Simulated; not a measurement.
**Cu: single points about a listed cell**

How do energy, forces, pressure and gap of Cu change under further strains and shifts, swapped elements, other functionals? Each case is one self-consistent run.

Method: DFT PBEsol, scalar-relativistic, plane waves, PAW.

1 further run of the same task is left out (it didn't finish).

### Step 1. The system as given

Symmetry: P6_3/mmc, No. 194, hexagonal system. Conventional cell: a = 2.531 Å, b = 2.531 Å, c = 8.262 Å, α = 90.00°, β = 90.00°, γ = 120.00°. Cu (site symmetry -3m) is surrounded by 12 Cu at 2.53 Å. Cu (site symmetry -6m2) has 12 Cu at 2.53 Å as nearest neighbours.

Coordinates:

```cif
data_structure
_symmetry_space_group_name_H-M 'P6_3/mmc'
_symmetry_Int_Tables_number 194
_cell_length_a 2.5308
_cell_length_b 2.5308
_cell_length_c 8.2618
_cell_angle_alpha 90.000
_cell_angle_beta 90.000
_cell_angle_gamma 120.000
_cell_volume 45.83
loop_
_atom_site_label
_atom_site_type_symbol
_atom_site_symmetry_multiplicity
_atom_site_Wyckoff_symbol
_atom_site_fract_x
_atom_site_fract_y
_atom_site_fract_z
_atom_site_occupancy
Cu1 Cu 2 a 0.00000 0.00000 0.00000 1
Cu2 Cu 2 c 0.33333 0.66667 0.25000 1
```

The structure comes from the Materials Project (structure only).

### Step 2. Functional and cell changed: LDA

The change: strain xx, yy, zz, yz, xz, xy = -2.4, -2.4, +0.6, +0.0, +0.0, +0.0 %.

Input file input.yaml:

```yaml
crystal:
  lattice:
    - [2.4692664609, 0.0, 0.0]
    - [-1.2346332305, 2.1384474838, 0.0]
    - [0.0, 0.0, 8.308907426]
  atoms:
    - { symbol: Cu, position: [0.0, 0.0, 0.0] }
    - { symbol: Cu, position: [0.33333333, 0.66666667, 0.25] }
    - { symbol: Cu, position: [0.0, 0.0, 0.5] }
    - { symbol: Cu, position: [0.66666667, 0.33333333, 0.75] }
basis:
  ecutwfc: 420
kpoints:
  mp_grid: { grid: [18, 18, 6] }
hamiltonian:
  xc: lda
scf:
  occupations: { method: gaussian, width: 0.1 }
output:
  forces: true
  stress: true
  eigenvalues: true
  write_density: true
  write_potential: true
  elf: true
  volumetric_format: npy
```

Run with:

```bash
dft run input.yaml --threads 1 --pin off --max-ram 1331MiB --backend cpu --events-out ev --progress --plain --runs-dir out
```

Log:

```text
Warning: RAYON_NUM_THREADS=1 ignored (pool sized by the plan → 1); use --threads N
Engine: dft, x86_64-unknown-linux-gnu
Pseudopotentials: kind: paw
Pseudopotential: Cu, paw, valence charge 19, recommended cutoff 420 eV (normal), Cu.paw
Functional definition: SPW92
  exchange = slater_x
  correlation = pw_c
Crystal: 4 atoms, lattice volume = 43.874 Å³
Basis set: ecut = 420 eV, 837 PW (Γ)
Bands: 46, of which v1, the nominal top of the filled ones, is band 38 counted from 1 (37 counted from 0)
Symmetry: 24 space group operations
Space group: P63/mmc (ITA 194), of the structure as read, at distance tolerance 3.5e-5 Å
k-points: 148 of 1944
Non-local potential: Cu, projectors of the file, l = 0: 3, l = 1: 2, l = 2: 3, l = 3: 1
PAW form: soft (Blöchl's): semilocal exchange-correlation on the pseudo side does not see the compensation charge
PAW frozen core: Cu, regenerated for the run's functional, and the local potential with it (the file was generated under x = pbe(κ = 0.804, μ = 0.2195149727645171), c = pbe(β = 0.06672455060314922))
PAW one-centre angular grid: Cu, 590 points (default); XC on 64 Gauss nodes
Initial density: superposition of atomic densities (neutral atoms: chi_scale 0, normalization atom), corrected by the library's trained network
Initial wavefunctions: pseudopotential atomic-orbital guess
Functional: x = slater, c = lda
SCF iter   1: F=—  HF=-26222.878914 eV  |F-HF|=—  |Δ(HF+E_count)|=         —  Δρ=2.39e-2  dr2=1.11e-1  ethr=1.77e-3  ⟨swp⟩=5.2  Hψ=21407  notcnv=0  defer=184
preconditioner: auto → Kerker (q_TF=auto, 2.990 Å⁻¹)  [metal: Δε(μ)=0.008 eV  Ē_g=11.404 eV  σ=0.100 eV  W_gap=0.05  n_scr=12 (ndim 8)  ℏωp=37.2 eV  f_vac=0.000  D(μ)=1.58/eV (n_scr^D=6)]
SCF iter   2: F=—  HF=-26222.851054 eV  |F-HF|=—  |Δ(HF+E_count)|=   2.79e-2  Δρ=2.52e-3  dr2=1.06e-3  ethr=1.46e-4  ⟨swp⟩=2.0  Hψ=11784  notcnv=0  defer=386
SCF iter   3: F=—  HF=-26222.850224 eV  |F-HF|=—  |Δ(HF+E_count)|=   8.30e-4  Δρ=2.60e-3  dr2=1.22e-3  ethr=1.39e-6  ⟨swp⟩=2.2  Hψ=10294  notcnv=0  defer=386
SCF iter   4: F=—  HF=-26222.849830 eV  |F-HF|=—  |Δ(HF+E_count)|=   3.94e-4  Δρ=8.32e-4  dr2=1.35e-4  ethr=1.39e-6  ⟨swp⟩=2.1  Hψ=9437  notcnv=0  defer=386
SCF iter   5: F=—  HF=-26222.849800 eV  |F-HF|=—  |Δ(HF+E_count)|=   2.99e-5  Δρ=2.20e-4  dr2=1.31e-5  ethr=1.77e-7  ⟨swp⟩=1.7  Hψ=7766  notcnv=0  defer=386
SCF iter   6: F=—  HF=-26222.849797 eV  |F-HF|=—  |Δ(HF+E_count)|=   3.11e-6  Δρ=7.55e-5  dr2=2.26e-6  ethr=1.73e-8  ⟨swp⟩=2.5  Hψ=9576  notcnv=0  defer=386
SCF iter   7: F=-26222.849797 eV  HF=-26222.849797 eV  |F-HF|=4.41e-8  |Δ(HF+E_count)|=   4.26e-7  Δρ=1.41e-5  dr2=9.90e-8  ethr=1.32e-10  ⟨swp⟩=10.2  Hψ=48843  notcnv=0
SCF 1 converged in 7 iterations: F = -26222.849797 eV  dr2 = 9.90e-8
SCF converged after 7 iterations
Free energy (F): -26222.849797 eV
Harris-Foulkes:  -26222.849797 eV  (|F-HF|=4.41e-8)
Internal energy: -26222.842137 eV  (E = F + TS)
E sigma→0 (E₀):  -26222.845967 eV
Entropy (-TS):   -0.007660 eV (-1.915 meV/atom)
Fermi energy:    17.942384 eV
--- Per-component energies (eV) ---
  E_band       = -1346.583348
  E_kinetic    = 1205.974137
  E_local      = -15666.343042  (includes V_loc(G=0)·N_el)
  E_nonlocal   = 1573.631562
  E_hartree    = 6903.934421
  E_xc         = -359.389355
  E_vxc        = -466.151645  (∫ρ·V_xc dr)
  E_paw        = -6369.493658  (= ΣΔE_a)
  E_vpaw       = -1801.583745  (= ΣTr[D̂ρ^β])
  E_aug_tail   = 0.000898  (compensation charges beyond the density's cutoff)
  E_ewald      = -13512.955741
  E_core_change = 1.798640  (= ΣΔE_core)
  E_smearing   = -0.007660  (= −TS)
  E_closure    = -0.000000  (closes the sum)
  Σ components = -26222.849797   (vs F -26222.849797, Δ=0.00e0)
--- Forces (eV/Å), atoms counted from 1 ---
  atom   1  Cu     0.00000000    -0.00000000     0.00000000
  atom   2  Cu    -0.00000000     0.00000000     0.00000000
  atom   3  Cu     0.00000000    -0.00000000     0.00000000
  atom   4  Cu     0.00000000    -0.00000000     0.00000000
  max |Σ_I F_I| component: 4.63e-18 eV/Å
--- Stress (GPa, compression-positive) ---
        0.833672      -0.000000       0.000000
       -0.000000       0.833672       0.000000
        0.000000       0.000000      -4.996886
  P = ⅓ Tr σ = -1.1098 GPa (-11.098 kbar)
--- Band table (eV; the first three rows and the last of 148) ---
  k-point 0: bands = ["-93.9562", "-93.9521", "-93.9377", "-93.9335", "-51.8164", "-51.7551", "-51.7434", "-51.7099", "-51.7099", "-51.7057", "-51.7057", "-51.6901", "-51.6901", "-51.6859", "-51.6859", "-51.6816", "7.9788", "10.1119", "10.1218", "12.3382", "14.3375", "14.3388", "14.5751", "14.6949", "14.6949", "14.7133", "14.7133", "14.8727", "14.8727", "14.9046", "14.9046", "15.5201", "15.5201", "15.7933", "15.7933", "15.9291", "15.9291", "16.2357", "16.2357", "16.4545", "21.6515", "30.2230", "30.2238", "40.3003", "40.7828", "41.3776"]
  k-point 1: bands = ["-93.9559", "-93.9524", "-93.9373", "-93.9337", "-51.8141", "-51.7676", "-51.7309", "-51.7097", "-51.7097", "-51.7061", "-51.7061", "-51.6897", "-51.6897", "-51.6861", "-51.6861", "-51.6839", "8.0430", "9.5084", "10.7607", "12.2956", "14.3567", "14.3934", "14.5622", "14.7025", "14.7025", "14.7212", "14.7212", "14.8618", "14.8618", "14.8927", "14.8927", "15.5362", "15.5362", "15.7599", "15.7599", "15.9681", "15.9681", "16.1721", "16.2211", "16.2211", "22.0974", "28.2576", "32.2783", "40.3376", "40.3759", "41.2990"]
  k-point 2: bands = ["-93.9553", "-93.9533", "-93.9364", "-93.9344", "-51.8075", "-51.7833", "-51.7151", "-51.7090", "-51.7090", "-51.7069", "-51.7069", "-51.6906", "-51.6888", "-51.6888", "-51.6868", "-51.6868", "8.2342", "8.9776", "11.3684", "12.1484", "14.4092", "14.5254", "14.5843", "14.7226", "14.7226", "14.7392", "14.7392", "14.8391", "14.8391", "14.8632", "14.8632", "15.5647", "15.5790", "15.5790", "15.6997", "15.6997", "16.0413", "16.0413", "16.1793", "16.1793", "23.2142", "26.4049", "34.4025", "38.6823", "40.4462", "40.8495"]
  k-point 147: bands = ["-93.9346", "-93.9346", "-93.9202", "-93.9202", "-51.8074", "-51.8074", "-51.7937", "-51.7937", "-51.7907", "-51.7907", "-51.7731", "-51.7731", "-51.7250", "-51.7250", "-51.7168", "-51.7168", "13.5657", "13.5657", "13.6716", "13.6716", "13.7290", "13.7290", "13.8387", "13.8387", "14.4328", "14.4328", "14.4649", "14.4649", "15.2549", "15.2549", "15.5981", "15.5981", "16.1203", "16.1203", "16.2165", "16.2165", "21.6750", "21.6750", "22.0255", "22.0255", "22.5038", "22.5038", "25.5159", "25.5159", "26.8449", "26.8449"]
```

It took 9 s on 1 thread of an x86-64 CPU, shared host; peak memory 0.55 GiB.

Density in a lattice plane of the grid's cell (edges 2.47 and 8.31 Å, at 0.000 of the third edge), which holds Cu.

Values in e/Å³, 12 rows by 6 columns:
```
 2.65  1.20  0.34  0.24  0.34  1.20
 0.25  0.26  0.33  0.38  0.33  0.26
 0.26  0.35  0.90  1.68  0.92  0.35
 0.25  0.26  0.33  0.38  0.33  0.26
 2.65  1.20  0.34  0.24  0.34  1.20
69.94 16.22  1.06  0.33  1.06 16.22
 2.65  1.20  0.34  0.24  0.34  1.20
 0.25  0.26  0.33  0.38  0.33  0.26
 0.26  0.35  0.92  1.68  0.90  0.35
 0.25  0.26  0.33  0.38  0.33  0.26
 2.65  1.20  0.34  0.24  0.34  1.20
69.94 16.22  1.06  0.33  1.06 16.22
```
Columns run along the first of these edges and rows up along the second, over one cell in 6 and 12 even steps from the bottom left corner. Atoms in the plane (fractional): Cu at (0.00, 0.00), Cu at (0.00, 0.50).

ELF in the same plane.

Ten even steps from ' ' (0.18) to '@' (0.93):
```
==::          ::
        ..      
                
..              
..              
..              
                
        ..      
==::          ::
@@**..      ..**
==::          ::
        ..      
                
..              
..              
..              
                
        ..      
==::          ::
@@**..      ..**
```
Columns run along the first of these edges and rows up along the second, over one cell in 8 and 20 even steps from the bottom left corner. Atoms in the plane (fractional): Cu at (0.00, 0.00), Cu at (0.00, 0.50).

Both are smooth fields of the valence electrons: close to the nuclei they are not physical.

### Step 3. Changed: occupations.method methfessel_paxton, occupations.width 0.05, lower_state_search standard, mixing.algorithm anderson, mixing.beta 0.9

Changes to input.yaml since step 2:

```diff
@@ -17,10 +17,8 @@
 scf:
-  occupations: { method: gaussian, width: 0.1 }
+  occupations: { method: methfessel_paxton, width: 0.05 }
+  lower_state_search: standard
+  mixing: { algorithm: anderson, beta: 0.9 }
 output:
   forces: true
+  eigenvalues: true
   stress: true
-  eigenvalues: true
-  write_density: true
-  write_potential: true
-  elf: true
-  volumetric_format: npy
```

Run with:

```bash
dft run input.yaml --threads 1 --pin off --max-ram 1331MiB --backend cpu --events-out ev --progress --plain --runs-dir out
```

Log (excerpt; [...] marks lines left out):

```text
Warning: RAYON_NUM_THREADS=1 ignored (pool sized by the plan → 1); use --threads N
[...]
[... 3 set-up lines as earlier in the session ...]
[...]
Crystal: 4 atoms, lattice volume = 43.874 Å³
Basis set: ecut = 420 eV, 837 PW (Γ)
Bands: 46, of which v1, the nominal top of the filled ones, is band 38 counted from 1 (37 counted from 0)
[... 2 set-up lines as earlier in the session ...]
k-points: 148 of 1944
[...]
SCF iter   1: F=—  HF=-26222.874685 eV  |F-HF|=—  |Δ(HF+E_count)|=         —  Δρ=2.38e-2  dr2=1.10e-1  ethr=1.77e-3  ⟨swp⟩=5.6  Hψ=21910  notcnv=0  defer=166
[...]
SCF iter  10: F=-26222.845650 eV  HF=-26222.845650 eV  |F-HF|=1.95e-8  |Δ(HF+E_count)|=   5.87e-8  S|Δr|=    0.00e0  Δρ=7.43e-6  dr2=1.46e-8  ethr=1.32e-10  ⟨swp⟩=8.0  Hψ=29736  notcnv=0
[...]
SCF converged after 10 iterations
Stability not checked: this state was not tested for a lower state beside it, because cold or Methfessel-Paxton smearing, or corrected tetrahedra, fill the levels in a way that the test cannot read (fill_not_monotonic; see scf.lower_state_search)
Free energy (F): -26222.845650 eV
[...]
E sigma→0 (E₀):  -26222.845570 eV
Entropy (-TS):   -0.000322 eV (-0.080 meV/atom)
Fermi energy:    17.938809 eV
[...]
--- Forces (eV/Å), atoms counted from 1 ---
  atom   1  Cu     0.00000000    -0.00000000    -0.00000000
  atom   2  Cu    -0.00000000    -0.00000000     0.00000000
  atom   3  Cu    -0.00000000     0.00000000     0.00000000
  atom   4  Cu     0.00000000     0.00000000     0.00000000
[...]
--- Stress (GPa, compression-positive) ---
        0.847797       0.000000       0.000000
       -0.000000       0.847797       0.000000
        0.000000       0.000000      -5.037611
  P = ⅓ Tr σ = -1.1140 GPa (-11.140 kbar)
--- Band table (eV; the first three rows and the last of 148) ---
[...]
```

Run time: 8.3 s. Hardware: 1 thread of an x86-64 CPU, shared host; peak memory 0.55 GiB.

| run | ending | energy change | pressure (GPa) | gap (eV) | force (eV/Å) | cycles | time |
| --- | --- | --- | --- | --- | --- | --- | --- |
| step 2 | converged | 0 | -1.1 | 0.00 | 0.00 | 7 | 9 s |
| variant | converged | +0.1 meV/atom (σ→0) | -1.1 | 0.00 | 0.00 | 10 | 8.3 s |

Changing the smearing, search for lower states and mixing hardly moves the energy: +0.1 meV/atom.

(Part 1 of 2 ends here.)
